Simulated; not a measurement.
# An interface of Cr on GaN, part 4 of 4

This session takes GaN and sets out to strain Cr to the base's plane, then build the interface, and read its line-up and energy.

DFT PBE, scalar-relativistic, plane waves, PAW.

### 11 The interface relaxed

input.yaml

```yaml
crystal:
  lattice:
    - [6.152131767, 0.0, 0.0]
    - [-1.6836295159, 6.2126511384, 0.0]
    - [0.0, 0.0, 17.3369981187]
  atoms:
    - { symbol: Ga, position: [0.2422816468, 0.5605704117, 0.0288400562] }
    - { symbol: Ga, position: [0.2422816468, 1.0605704117, 0.0288400562] }
    - { symbol: Ga, position: [0.7055611007, 0.4263902752, 0.0524991902] }
    - { symbol: Ga, position: [0.7055611007, 0.9263902752, 0.0524991902] }
    - { symbol: "N", position: [0.5360094787, 0.6340023697, 0.0823187295] }
    - { symbol: "N", position: [0.5360094787, 1.1340023697, 0.0823187295] }
    - { symbol: "N", position: [-0.0007110674, 0.4998222331, 0.1059778634] }
    - { symbol: "N", position: [-0.0007110674, 0.9998222331, 0.1059778634] }
    - { symbol: Ga, position: [0.02195837, 0.7554895925, 0.17079486] }
    - { symbol: Ga, position: [0.02195837, 1.2554895925, 0.17079486] }
    - { symbol: Ga, position: [0.4852378239, 0.621309456, 0.194453994] }
    - { symbol: Ga, position: [0.4852378239, 1.121309456, 0.194453994] }
    - { symbol: "N", position: [0.315686202, 0.8289215505, 0.2242735333] }
    - { symbol: "N", position: [0.315686202, 1.3289215505, 0.2242735333] }
    - { symbol: "N", position: [-0.2210343442, 0.694741414, 0.2479326672] }
    - { symbol: "N", position: [-0.2210343442, 1.194741414, 0.2479326672] }
    - { symbol: Ga, position: [-0.1983649067, 0.9504087733, 0.3127496638] }
    - { symbol: Ga, position: [-0.1983649067, 1.4504087733, 0.3127496638] }
    - { symbol: Ga, position: [0.2649145472, 0.8162286368, 0.3364087978] }
    - { symbol: Ga, position: [0.2649145472, 1.3162286368, 0.3364087978] }
    - { symbol: "N", position: [0.0953629252, 1.0238407313, 0.3662283371] }
    - { symbol: "N", position: [0.0953629252, 1.5238407313, 0.3662283371] }
    - { symbol: "N", position: [-0.4413576209, 0.8896605948, 0.389887471] }
    - { symbol: "N", position: [-0.4413576209, 1.3896605948, 0.389887471] }
    - { symbol: Ga, position: [-0.4186881834, 1.1453279541, 0.4547044676] }
    - { symbol: Ga, position: [-0.4186881834, 1.6453279541, 0.4547044676] }
    - { symbol: Ga, position: [0.0445912704, 1.0111478176, 0.4783636016] }
    - { symbol: Ga, position: [0.0445912704, 1.5111478176, 0.4783636016] }
    - { symbol: "N", position: [-0.1249603515, 1.2187599121, 0.5081831409] }
    - { symbol: "N", position: [-0.1249603515, 1.7187599121, 0.5081831409] }
    - { symbol: "N", position: [-0.6616808976, 1.0845797756, 0.5318422748] }
    - { symbol: "N", position: [-0.6616808976, 1.5845797756, 0.5318422748] }
    - { symbol: Cr, position: [-0.1616808976, 2.0845797756, 0.6564313176] }
    - { symbol: Cr, position: [-0.3283475643, 1.4179131089, 0.6564313176] }
    - { symbol: Cr, position: [0.004985769, 1.7512464423, 0.6564313176] }
    - { symbol: Cr, position: [0.3383191024, 2.0845797756, 0.6564313176] }
    - { symbol: Cr, position: [0.1716524357, 1.4179131089, 0.6564313176] }
    - { symbol: Cr, position: [0.504985769, 1.7512464423, 0.6564313176] }
    - { symbol: Cr, position: [-0.4116885494, 2.0846353582, 0.7673631402] }
    - { symbol: Cr, position: [-0.5783552161, 1.4179686916, 0.7673631402] }
    - { symbol: Cr, position: [-0.2450218828, 1.7513020249, 0.7673631402] }
    - { symbol: Cr, position: [0.0883114506, 2.0846353582, 0.7673631402] }
    - { symbol: Cr, position: [-0.0783552161, 1.4179686916, 0.7673631402] }
    - { symbol: Cr, position: [0.2549781172, 1.7513020249, 0.7673631402] }
    - { symbol: Cr, position: [-0.6616962012, 2.0846909409, 0.8782949629] }
    - { symbol: Cr, position: [-0.8283628679, 1.4180242742, 0.8782949629] }
    - { symbol: Cr, position: [-0.4950295346, 1.7513576076, 0.8782949629] }
    - { symbol: Cr, position: [-0.1616962012, 2.0846909409, 0.8782949629] }
    - { symbol: Cr, position: [-0.3283628679, 1.4180242742, 0.8782949629] }
    - { symbol: Cr, position: [0.0049704654, 1.7513576076, 0.8782949629] }
basis:
  ecutwfc: 420
kpoints:
  mp_grid: { grid: [6, 6, 2] }
hamiltonian:
  xc: pbe
scf:
  occupations: { method: gaussian, width: 0.1 }
output:
  forces: true
  stress: true
  eigenvalues: true
  populations: true
  write_density: true
  write_potential: true
  elf: true
  volumetric_format: npy
relax:
  adjacent_minimum: "off"
  f_tol: 0.02
  max_steps: 70
  cell: { fix: [a, b, gamma, alpha, beta], stress_tol: 0.15 }
```

Started as:

```
$ dft run input.yaml --threads 8 --pin off --max-ram 20480MiB --backend cpu --events-out ev --progress --plain --runs-dir out
```

Log:

```text
Warning: RAYON_NUM_THREADS=8 ignored (pool sized by the plan → 8); use --threads N
[... 10 set-up lines as earlier in the session ...]
Crystal: 50 atoms, lattice volume = 662.638 Å³
Basis set: ecut = 420 eV, 12981 PW (Γ), exchange–correlation on 90×90×240 points (8 copies of the dense FFT grid, shifted against one another)
Bands: 324, of which v1, the nominal top of the filled ones, is band 270 counted from 1 (269 counted from 0)
[... 2 set-up lines as earlier in the session ...]
k-points: 40 of 72 (time reversal used)
[... 10 set-up lines as earlier in the session ...]
SCF iter   1: F=—  HF=-127466.355269 eV  |F-HF|=—  |Δ(HF+E_count)|=         —  Δρ=1.49e-2  dr2=1.05e1  ethr=1.77e-3  ⟨swp⟩=6.0  Hψ=46368  notcnv=0  defer=9
preconditioner: auto → LDOS  [metal: Δε(μ)=0.010 eV  Ē_g=10.128 eV  σ=0.100 eV  W_gap=0.06  n_scr=212 (ndim 8)  ℏωp=28.7 eV  f_vac=0.012  D(μ)=30.53/eV (n_scr^D=260)  β→1.0]
SCF iter   2: F=—  HF=-127466.140780 eV  |F-HF|=—  |Δ(HF+E_count)|=   2.14e-1  Δρ=7.56e-3  dr2=8.26e-1  ethr=1.77e-3  ⟨swp⟩=1.0  Hψ=14920  notcnv=0  defer=73
SCF iter   3: F=—  HF=-127466.096119 eV  |F-HF|=—  |Δ(HF+E_count)|=   4.47e-2  Δρ=3.98e-3  dr2=2.10e-1  ethr=1.53e-4  ⟨swp⟩=2.0  Hψ=16026  notcnv=0  defer=848
SCF iter   4: F=—  HF=-127466.082111 eV  |F-HF|=—  |Δ(HF+E_count)|=   1.40e-2  Δρ=1.17e-3  dr2=1.44e-2  ethr=3.88e-5  ⟨swp⟩=1.1  Hψ=14862  notcnv=0  defer=145
SCF iter   5: F=—  HF=-127466.081334 eV  |F-HF|=—  |Δ(HF+E_count)|=   7.77e-4  Δρ=3.74e-4  dr2=1.48e-3  ethr=2.66e-6  ⟨swp⟩=1.9  Hψ=14507  notcnv=0  defer=103
SCF iter   6: F=—  HF=-127466.081268 eV  |F-HF|=—  |Δ(HF+E_count)|=   6.53e-5  Δρ=1.83e-4  dr2=3.48e-4  ethr=2.74e-7  ⟨swp⟩=2.0  Hψ=15034  notcnv=0  defer=62
SCF iter   7: F=—  HF=-127466.081265 eV  |F-HF|=—  |Δ(HF+E_count)|=   3.25e-6  Δρ=8.74e-5  dr2=8.69e-5  ethr=6.44e-8  ⟨swp⟩=2.0  Hψ=15128  notcnv=0  defer=62
SCF iter   8: F=—  HF=-127466.081027 eV  |F-HF|=—  |Δ(HF+E_count)|=   2.38e-4  Δρ=5.00e-5  dr2=2.63e-5  ethr=1.61e-8  ⟨swp⟩=2.0  Hψ=14897  notcnv=0  defer=62
SCF iter   9: F=—  HF=-127466.081027 eV  |F-HF|=—  |Δ(HF+E_count)|=   6.84e-7  Δρ=2.62e-5  dr2=7.96e-6  ethr=4.87e-9  ⟨swp⟩=2.0  Hψ=15230  notcnv=0  defer=62
SCF iter  10: F=—  HF=-127466.081026 eV  |F-HF|=—  |Δ(HF+E_count)|=   2.26e-7  Δρ=1.14e-5  dr2=1.78e-6  ethr=1.47e-9  ⟨swp⟩=2.0  Hψ=14124  notcnv=0  defer=62
SCF iter  11: F=—  HF=-127466.081026 eV  |F-HF|=—  |Δ(HF+E_count)|=   1.41e-8  Δρ=5.68e-6  dr2=3.84e-7  ethr=3.29e-10  ⟨swp⟩=2.0  Hψ=15444  notcnv=0  defer=62
SCF iter  12: F=-127466.081026 eV  HF=-127466.081026 eV  |F-HF|=3.18e-8  |Δ(HF+E_count)|=   1.14e-8  Δρ=2.16e-6  dr2=4.48e-8  ethr=1.85e-11  ⟨swp⟩=14.1  Hψ=83523  notcnv=0
SCF 1 converged in 12 iterations: F = -127466.081026 eV  dr2 = 4.48e-8
relax step   1: F+E_penalty+E_count = -127466.08102641 eV  Δ(F+E_penalty+E_count) = +0.000e0 eV  max|allowed force component| = 3.004e0 eV/Å  Δτ_max = 0.0000 Å  P = -9.985 GPa  Ω = 662.638 Å³  fix = [a, b, alpha, beta, gamma]  reactions: a -12.196, b -7.352 GPa; alpha -0.255, beta +0.309, gamma +2.201 GPa/rad  (12 SCF iters, dr2 threshold 1.00e-7 eV, accepted)
Crystal: 50 atoms, lattice volume = 634.318 Å³
Basis set: ecut = 420 eV, 12435 PW (Γ), exchange–correlation on 90×90×240 points (8 copies of the dense FFT grid, shifted against one another)
[... 2 set-up lines as earlier in the session ...]
SCF iter   1: F=—  HF=-127471.173609 eV  |F-HF|=—  |Δ(HF+E_count)|=         —  Δρ=2.73e-2  dr2=2.42e1  ethr=3.10e-3  ⟨swp⟩=6.5  Hψ=41365  notcnv=0  defer=16
preconditioner: auto → Kerker (q_TF=auto, 2.656 Å⁻¹)  [metal: Δε(μ)=0.001 eV  Ē_g=9.728 eV  σ=0.100 eV  W_gap=0.00  n_scr=212 (ndim 8)  ℏωp=29.3 eV  f_vac=0.007  D(μ)=31.30/eV (n_scr^D=278)]
SCF iter   2: F=—  HF=-127470.808151 eV  |F-HF|=—  |Δ(HF+E_count)|=   3.65e-1  Δρ=1.29e-2  dr2=8.69e0  ethr=3.10e-3  ⟨swp⟩=1.0  Hψ=14920  notcnv=0  defer=25
SCF iter   3: F=—  HF=-127470.657264 eV  |F-HF|=—  |Δ(HF+E_count)|=   1.51e-1  Δρ=4.62e-3  dr2=2.17e0  ethr=1.61e-3  ⟨swp⟩=1.1  Hψ=11474  notcnv=0  defer=104
SCF iter   4: F=—  HF=-127470.526679 eV  |F-HF|=—  |Δ(HF+E_count)|=   1.31e-1  Δρ=3.12e-3  dr2=1.44e0  ethr=4.02e-4  ⟨swp⟩=2.0  Hψ=16139  notcnv=0  defer=1262
SCF iter   5: F=—  HF=-127470.442216 eV  |F-HF|=—  |Δ(HF+E_count)|=   8.45e-2  Δρ=2.26e-3  dr2=5.63e-1  ethr=2.68e-4  ⟨swp⟩=1.0  Hψ=11646  notcnv=0  defer=1280
SCF iter   6: F=—  HF=-127470.399565 eV  |F-HF|=—  |Δ(HF+E_count)|=   4.27e-2  Δρ=1.32e-3  dr2=1.50e-1  ethr=1.04e-4  ⟨swp⟩=1.4  Hψ=14265  notcnv=0  defer=1469
SCF iter   7: F=—  HF=-127470.388545 eV  |F-HF|=—  |Δ(HF+E_count)|=   1.10e-2  Δρ=1.13e-3  dr2=4.18e-2  ethr=2.78e-5  ⟨swp⟩=2.0  Hψ=18985  notcnv=0  defer=1465
SCF iter   8: F=—  HF=-127470.380412 eV  |F-HF|=—  |Δ(HF+E_count)|=   8.13e-3  Δρ=5.52e-4  dr2=1.87e-2  ethr=7.74e-6  ⟨swp⟩=2.0  Hψ=19129  notcnv=0  defer=1465
SCF iter   9: F=—  HF=-127470.377891 eV  |F-HF|=—  |Δ(HF+E_count)|=   2.52e-3  Δρ=3.62e-4  dr2=7.08e-3  ethr=3.46e-6  ⟨swp⟩=2.0  Hψ=18118  notcnv=0  defer=1466
SCF iter  10: F=—  HF=-127470.376933 eV  |F-HF|=—  |Δ(HF+E_count)|=   9.58e-4  Δρ=1.99e-4  dr2=1.38e-3  ethr=1.31e-6  ⟨swp⟩=2.0  Hψ=17579  notcnv=0  defer=1468
SCF iter  11: F=—  HF=-127470.376883 eV  |F-HF|=—  |Δ(HF+E_count)|=   5.04e-5  Δρ=1.18e-4  dr2=5.65e-4  ethr=2.56e-7  ⟨swp⟩=2.0  Hψ=19218  notcnv=0  defer=1468
SCF iter  12: F=—  HF=-127470.376847 eV  |F-HF|=—  |Δ(HF+E_count)|=   3.58e-5  Δρ=5.88e-5  dr2=2.20e-4  ethr=1.05e-7  ⟨swp⟩=2.0  Hψ=18738  notcnv=0  defer=1468
SCF iter  13: F=—  HF=-127470.376830 eV  |F-HF|=—  |Δ(HF+E_count)|=   1.74e-5  Δρ=4.26e-5  dr2=1.31e-4  ethr=4.08e-8  ⟨swp⟩=2.0  Hψ=15562  notcnv=0  defer=1468
SCF iter  14: F=—  HF=-127470.376823 eV  |F-HF|=—  |Δ(HF+E_count)|=   6.77e-6  Δρ=3.00e-5  dr2=6.18e-5  ethr=2.43e-8  ⟨swp⟩=2.0  Hψ=14901  notcnv=0  defer=1468
SCF iter  15: F=—  HF=-127470.376817 eV  |F-HF|=—  |Δ(HF+E_count)|=   6.03e-6  Δρ=1.91e-5  dr2=6.69e-6  ethr=1.14e-8  ⟨swp⟩=2.0  Hψ=19231  notcnv=0  defer=1468
SCF iter  16: F=-127470.376814 eV  HF=-127470.376815 eV  |F-HF|=1.30e-6  |Δ(HF+E_count)|=   1.46e-6  Δρ=9.08e-6  dr2=1.90e-6  ethr=9.26e-10  ⟨swp⟩=16.9  Hψ=139491  notcnv=0
SCF 2 converged in 16 iterations: F = -127470.376814 eV  dr2 = 1.90e-6
relax step   2: F+E_penalty+E_count = -127470.37681403 eV  Δ(F+E_penalty+E_count) = -4.296e0 eV  max|allowed force component| = 2.662e0 eV/Å  Δτ_max = 0.1931 Å  P = -7.078 GPa  Ω = 634.318 Å³  energy of the carried Pulay correction = +5.398e-2 eV  fix = [a, b, alpha, beta, gamma]  reactions: a -10.821, b -5.926 GPa; alpha -0.511, beta +0.563, gamma +1.853 GPa/rad  (16 SCF iters, dr2 threshold 5.00e-6 eV, accepted)
Crystal: 50 atoms, lattice volume = 620.558 Å³
Basis set: ecut = 420 eV, 12139 PW (Γ), exchange–correlation on 90×90×240 points (8 copies of the dense FFT grid, shifted against one another)
iter 1 solved again at ethr=8.40e-4 eV; its pass at ethr=3.10e-3 eV (dr2=4.54e0 eV) is discarded
SCF iter   1: F=—  HF=-127472.138915 eV  |F-HF|=—  |Δ(HF+E_count)|=         —  Δρ=1.93e-2  dr2=4.53e0  ethr=8.40e-4  ⟨swp⟩=2.0  Hψ=69583  notcnv=0
preconditioner: auto → Kerker (q_TF=auto, 2.666 Å⁻¹)  [metal: Δε(μ)=0.004 eV  Ē_g=10.181 eV  σ=0.100 eV  W_gap=0.02  n_scr=210 (ndim 8)  ℏωp=29.7 eV  f_vac=0.009  D(μ)=28.62/eV (n_scr^D=248)]
SCF iter   2: F=—  HF=-127471.950637 eV  |F-HF|=—  |Δ(HF+E_count)|=   1.88e-1  Δρ=9.80e-3  dr2=2.01e0  ethr=8.38e-4  ⟨swp⟩=1.7  Hψ=13138  notcnv=0
SCF iter   3: F=—  HF=-127471.837277 eV  |F-HF|=—  |Δ(HF+E_count)|=   1.13e-1  Δρ=2.28e-3  dr2=6.80e-1  ethr=3.72e-4  ⟨swp⟩=1.8  Hψ=13292  notcnv=0
SCF iter   4: F=—  HF=-127471.812934 eV  |F-HF|=—  |Δ(HF+E_count)|=   2.43e-2  Δρ=1.84e-3  dr2=2.89e-1  ethr=1.26e-4  ⟨swp⟩=2.2  Hψ=17237  notcnv=0  defer=2
SCF iter   5: F=—  HF=-127471.792431 eV  |F-HF|=—  |Δ(HF+E_count)|=   2.05e-2  Δρ=1.29e-3  dr2=1.49e-1  ethr=5.35e-5  ⟨swp⟩=2.0  Hψ=18148  notcnv=0  defer=16
SCF iter   6: F=—  HF=-127471.779450 eV  |F-HF|=—  |Δ(HF+E_count)|=   1.30e-2  Δρ=8.10e-4  dr2=4.66e-2  ethr=2.77e-5  ⟨swp⟩=2.0  Hψ=18447  notcnv=0  defer=16
SCF iter   7: F=—  HF=-127471.774433 eV  |F-HF|=—  |Δ(HF+E_count)|=   5.02e-3  Δρ=4.35e-4  dr2=1.56e-2  ethr=8.62e-6  ⟨swp⟩=2.0  Hψ=13419  notcnv=0  defer=17
SCF iter   8: F=—  HF=-127471.772623 eV  |F-HF|=—  |Δ(HF+E_count)|=   1.81e-3  Δρ=3.19e-4  dr2=5.44e-3  ethr=2.88e-6  ⟨swp⟩=2.0  Hψ=15357  notcnv=0  defer=17
SCF iter   9: F=—  HF=-127471.772218 eV  |F-HF|=—  |Δ(HF+E_count)|=   4.05e-4  Δρ=2.17e-4  dr2=1.24e-3  ethr=1.01e-6  ⟨swp⟩=2.0  Hψ=19113  notcnv=0  defer=19
SCF iter  10: F=—  HF=-127471.771918 eV  |F-HF|=—  |Δ(HF+E_count)|=   3.00e-4  Δρ=1.19e-4  dr2=5.85e-4  ethr=2.30e-7  ⟨swp⟩=2.1  Hψ=18428  notcnv=0  defer=46
SCF iter  11: F=—  HF=-127471.771855 eV  |F-HF|=—  |Δ(HF+E_count)|=   6.37e-5  Δρ=6.65e-5  dr2=3.24e-4  ethr=1.08e-7  ⟨swp⟩=2.0  Hψ=17901  notcnv=0  defer=52
SCF iter  12: F=—  HF=-127471.771832 eV  |F-HF|=—  |Δ(HF+E_count)|=   2.24e-5  Δρ=3.68e-5  dr2=9.76e-5  ethr=6.00e-8  ⟨swp⟩=2.0  Hψ=14549  notcnv=0  defer=65
SCF iter  13: F=—  HF=-127471.771825 eV  |F-HF|=—  |Δ(HF+E_count)|=   7.04e-6  Δρ=3.24e-5  dr2=4.66e-5  ethr=1.81e-8  ⟨swp⟩=2.0  Hψ=17297  notcnv=0  defer=71
SCF iter  14: F=—  HF=-127471.771822 eV  |F-HF|=—  |Δ(HF+E_count)|=   2.99e-6  Δρ=1.76e-5  dr2=7.29e-6  ethr=8.64e-9  ⟨swp⟩=2.0  Hψ=19478  notcnv=0  defer=76
SCF iter  15: F=-127471.771818 eV  HF=-127471.771821 eV  |F-HF|=2.94e-6  |Δ(HF+E_count)|=   1.53e-6  Δρ=1.04e-5  dr2=3.00e-6  ethr=9.26e-10  ⟨swp⟩=16.8  Hψ=144051  notcnv=0
SCF 3 converged in 15 iterations: F = -127471.771818 eV  dr2 = 3.00e-6
relax step   3: F+E_penalty+E_count = -127471.77181767 eV  Δ(F+E_penalty+E_count) = -1.395e0 eV  max|allowed force component| = 3.379e0 eV/Å  Δτ_max = 0.1949 Å  P = -3.783 GPa  Ω = 620.558 Å³  energy of the carried Pulay correction = +8.106e-2 eV  fix = [a, b, alpha, beta, gamma]  reactions: a -9.222, b -4.729 GPa; alpha -0.546, beta +0.839, gamma +1.174 GPa/rad  (15 SCF iters, dr2 threshold 5.00e-6 eV, accepted)
[... from here on, the SCF cycles and remarks between the steps are left out ...]
relax step   4: F+E_penalty+E_count = -127472.43316599 eV  Δ(F+E_penalty+E_count) = -6.613e-1 eV  max|allowed force component| = 6.720e-1 eV/Å  Δτ_max = 0.1303 Å  P = -4.314 GPa  Ω = 619.798 Å³  energy of the carried Pulay correction = +8.258e-2 eV  fix = [a, b, alpha, beta, gamma]  reactions: a -8.978, b -4.560 GPa; alpha -0.770, beta +0.999, gamma +1.274 GPa/rad  (9 SCF iters, dr2 threshold 5.00e-6 eV, accepted)
relax step   5: F+E_penalty+E_count = -127472.71278139 eV  Δ(F+E_penalty+E_count) = -2.796e-1 eV  max|allowed force component| = 4.822e-1 eV/Å  Δτ_max = 0.2000 Å  P = -4.500 GPa  Ω = 622.127 Å³  energy of the carried Pulay correction = +7.795e-2 eV  fix = [a, b, alpha, beta, gamma]  reactions: a -8.320, b -4.549 GPa; alpha -1.564, beta +1.546, gamma +1.471 GPa/rad  (8 SCF iters, dr2 threshold 5.00e-6 eV, accepted)
relax step   6: F+E_penalty+E_count = -127472.82854379 eV  Δ(F+E_penalty+E_count) = -1.158e-1 eV  max|allowed force component| = 2.138e-1 eV/Å  Δτ_max = 0.0666 Å  P = -4.438 GPa  Ω = 621.682 Å³  energy of the carried Pulay correction = +7.883e-2 eV  fix = [a, b, alpha, beta, gamma]  reactions: a -8.212, b -4.456 GPa; alpha -1.536, beta +1.655, gamma +1.403 GPa/rad  (7 SCF iters, dr2 threshold 5.00e-6 eV, accepted)
relax step   7: F+E_penalty+E_count = -127473.05174082 eV  Δ(F+E_penalty+E_count) = -2.232e-1 eV  max|allowed force component| = 2.790e-1 eV/Å  Δτ_max = 0.2000 Å  P = -3.956 GPa  Ω = 618.203 Å³  energy of the carried Pulay correction = +8.576e-2 eV  fix = [a, b, alpha, beta, gamma]  reactions: a -7.885, b -3.917 GPa; alpha -1.527, beta +1.817, gamma +1.159 GPa/rad  (9 SCF iters, dr2 threshold 2.86e-6 eV, accepted)
relax step   8: F+E_penalty+E_count = -127473.30187271 eV  Δ(F+E_penalty+E_count) = -2.501e-1 eV  max|allowed force component| = 5.597e-1 eV/Å  Δτ_max = 0.1937 Å  P = -3.894 GPa  Ω = 615.848 Å³  energy of the carried Pulay correction = +9.047e-2 eV  fix = [a, b, alpha, beta, gamma]  reactions: a -7.812, b -3.704 GPa; alpha -1.132, beta +1.610, gamma +0.993 GPa/rad  (8 SCF iters, dr2 threshold 4.87e-6 eV, accepted)
relax step   9: F+E_penalty+E_count = -127473.51379174 eV  Δ(F+E_penalty+E_count) = -2.119e-1 eV  max|allowed force component| = 1.134e0 eV/Å  Δτ_max = 0.1916 Å  P = -3.194 GPa  Ω = 611.722 Å³  energy of the carried Pulay correction = +9.877e-2 eV  fix = [a, b, alpha, beta, gamma]  reactions: a -7.422, b -3.159 GPa; alpha -0.695, beta +1.150, gamma +0.872 GPa/rad  (8 SCF iters, dr2 threshold 5.00e-6 eV, accepted)
relax step  10: F+E_penalty+E_count = -127473.93220166 eV  Δ(F+E_penalty+E_count) = -4.184e-1 eV  max|allowed force component| = 4.553e-1 eV/Å  Δτ_max = 0.2000 Å  P = -3.806 GPa  Ω = 610.996 Å³  energy of the carried Pulay correction = +1.002e-1 eV  fix = [a, b, alpha, beta, gamma]  reactions: a -8.452, b -3.986 GPa; alpha -0.144, beta +0.323, gamma +0.642 GPa/rad  (8 SCF iters, dr2 threshold 5.00e-6 eV, accepted)
Crystal: 50 atoms, lattice volume = 611.883 Å³
Basis set: ecut = 420 eV, 11973 PW (Γ), exchange–correlation on 90×90×240 points (8 copies of the dense FFT grid, shifted against one another)
SCF iter   1: F=—  HF=-127474.538957 eV  |F-HF|=—  |Δ(HF+E_count)|=         —  Δρ=3.04e-2  dr2=1.90e1  ethr=3.10e-3  ⟨swp⟩=7.1  Hψ=44947  notcnv=0  defer=7
preconditioner: auto → LDOS  [metal: Δε(μ)=0.012 eV  Ē_g=10.626 eV  σ=0.100 eV  W_gap=0.07  n_scr=210 (ndim 8)  ℏωp=29.9 eV  f_vac=0.013  D(μ)=23.65/eV (n_scr^D=206)  β→1.0]
SCF iter   2: F=—  HF=-127474.243566 eV  |F-HF|=—  |Δ(HF+E_count)|=   2.95e-1  Δρ=1.77e-2  dr2=2.83e0  ethr=3.10e-3  ⟨swp⟩=2.0  Hψ=15373  notcnv=0  defer=1565
SCF iter   3: F=—  HF=-127474.066557 eV  |F-HF|=—  |Δ(HF+E_count)|=   1.77e-1  Δρ=9.28e-3  dr2=6.87e-1  ethr=5.24e-4  ⟨swp⟩=3.5  Hψ=15085  notcnv=0  defer=1565
SCF iter   4: F=—  HF=-127474.021512 eV  |F-HF|=—  |Δ(HF+E_count)|=   4.50e-2  Δρ=1.02e-3  dr2=1.16e-2  ethr=1.27e-4  ⟨swp⟩=2.0  Hψ=14824  notcnv=0  defer=1557
SCF iter   5: F=—  HF=-127474.020823 eV  |F-HF|=—  |Δ(HF+E_count)|=   6.89e-4  Δρ=3.06e-4  dr2=7.13e-4  ethr=2.14e-6  ⟨swp⟩=2.0  Hψ=21078  notcnv=0  defer=1557
SCF iter   6: F=—  HF=-127474.020450 eV  |F-HF|=—  |Δ(HF+E_count)|=   3.73e-4  Δρ=1.58e-4  dr2=2.04e-4  ethr=1.32e-7  ⟨swp⟩=2.0  Hψ=22593  notcnv=0  defer=1557
SCF iter   7: F=—  HF=-127474.020438 eV  |F-HF|=—  |Δ(HF+E_count)|=   1.24e-5  Δρ=6.64e-5  dr2=3.54e-5  ethr=3.78e-8  ⟨swp⟩=2.0  Hψ=19546  notcnv=0  defer=1557
SCF iter   8: F=-127474.020432 eV  HF=-127474.020435 eV  |F-HF|=3.45e-6  |Δ(HF+E_count)|=   2.18e-6  Δρ=2.71e-5  dr2=4.87e-6  ethr=9.26e-10  ⟨swp⟩=16.0  Hψ=143014  notcnv=0
SCF 11 converged in 8 iterations: F = -127474.020432 eV  dr2 = 4.87e-6
relax step  11: F+E_penalty+E_count = -127474.02043190 eV  Δ(F+E_penalty+E_count) = -8.823e-2 eV  max|allowed force component| = 7.403e-1 eV/Å  Δτ_max = 0.1510 Å  P = -4.696 GPa  Ω = 611.883 Å³  energy of the carried Pulay correction = +9.844e-2 eV  fix = [a, b, alpha, beta, gamma]  reactions: a -9.507, b -4.965 GPa; alpha +0.056, beta -0.113, gamma +0.444 GPa/rad  (8 SCF iters, dr2 threshold 5.00e-6 eV, accepted)
Crystal: 50 atoms, lattice volume = 612.619 Å³
Basis set: ecut = 420 eV, 11989 PW (Γ), exchange–correlation on 90×90×240 points (8 copies of the dense FFT grid, shifted against one another)
iter 1 solved again at ethr=1.25e-3 eV; its pass at ethr=3.10e-3 eV (dr2=6.72e0 eV) is discarded
SCF iter   1: F=—  HF=-127474.629836 eV  |F-HF|=—  |Δ(HF+E_count)|=         —  Δρ=2.31e-2  dr2=6.71e0  ethr=1.25e-3  ⟨swp⟩=1.2  Hψ=57313  notcnv=0
preconditioner: auto → LDOS  [metal: Δε(μ)=0.004 eV  Ē_g=10.619 eV  σ=0.100 eV  W_gap=0.02  n_scr=210 (ndim 8)  ℏωp=29.9 eV  f_vac=0.013  D(μ)=20.98/eV (n_scr^D=152)  β→1.0]
SCF iter   2: F=—  HF=-127474.554778 eV  |F-HF|=—  |Δ(HF+E_count)|=   7.51e-2  Δρ=1.86e-2  dr2=3.33e0  ethr=1.24e-3  ⟨swp⟩=3.1  Hψ=17195  notcnv=0  defer=3
SCF iter   3: F=—  HF=-127474.349456 eV  |F-HF|=—  |Δ(HF+E_count)|=   2.05e-1  Δρ=7.25e-3  dr2=4.01e-1  ethr=6.16e-4  ⟨swp⟩=2.2  Hψ=16518  notcnv=0  defer=153
SCF iter   4: F=—  HF=-127474.325431 eV  |F-HF|=—  |Δ(HF+E_count)|=   2.40e-2  Δρ=1.09e-3  dr2=9.32e-3  ethr=7.43e-5  ⟨swp⟩=1.5  Hψ=14430  notcnv=0  defer=214
SCF iter   5: F=—  HF=-127474.324795 eV  |F-HF|=—  |Δ(HF+E_count)|=   6.36e-4  Δρ=4.57e-4  dr2=1.47e-3  ethr=1.73e-6  ⟨swp⟩=2.0  Hψ=21905  notcnv=0  defer=214
SCF iter   6: F=—  HF=-127474.324274 eV  |F-HF|=—  |Δ(HF+E_count)|=   5.21e-4  Δρ=1.23e-4  dr2=8.66e-5  ethr=2.72e-7  ⟨swp⟩=2.0  Hψ=18728  notcnv=0  defer=210
SCF iter   7: F=—  HF=-127474.324287 eV  |F-HF|=—  |Δ(HF+E_count)|=   1.29e-5  Δρ=5.18e-5  dr2=1.96e-5  ethr=1.60e-8  ⟨swp⟩=2.0  Hψ=20340  notcnv=0  defer=210
```

Wall time 30 min (8 threads of Intel Xeon 6975P-C (Granite Rapids), shared host).

Time ran out before the run ended; nothing from it is used below.

### 12 Outcome

This closing draws on all 4 parts.

| quantity | value |
| --- | --- |
| strain of the film in the plane (xx, yy) | +8.0 %, +2.8 % |
| strain energy of the film | 101 meV/atom |

What this shows: Spin polarisation is off in the runs that give these values; a magnetic solution could lie lower.
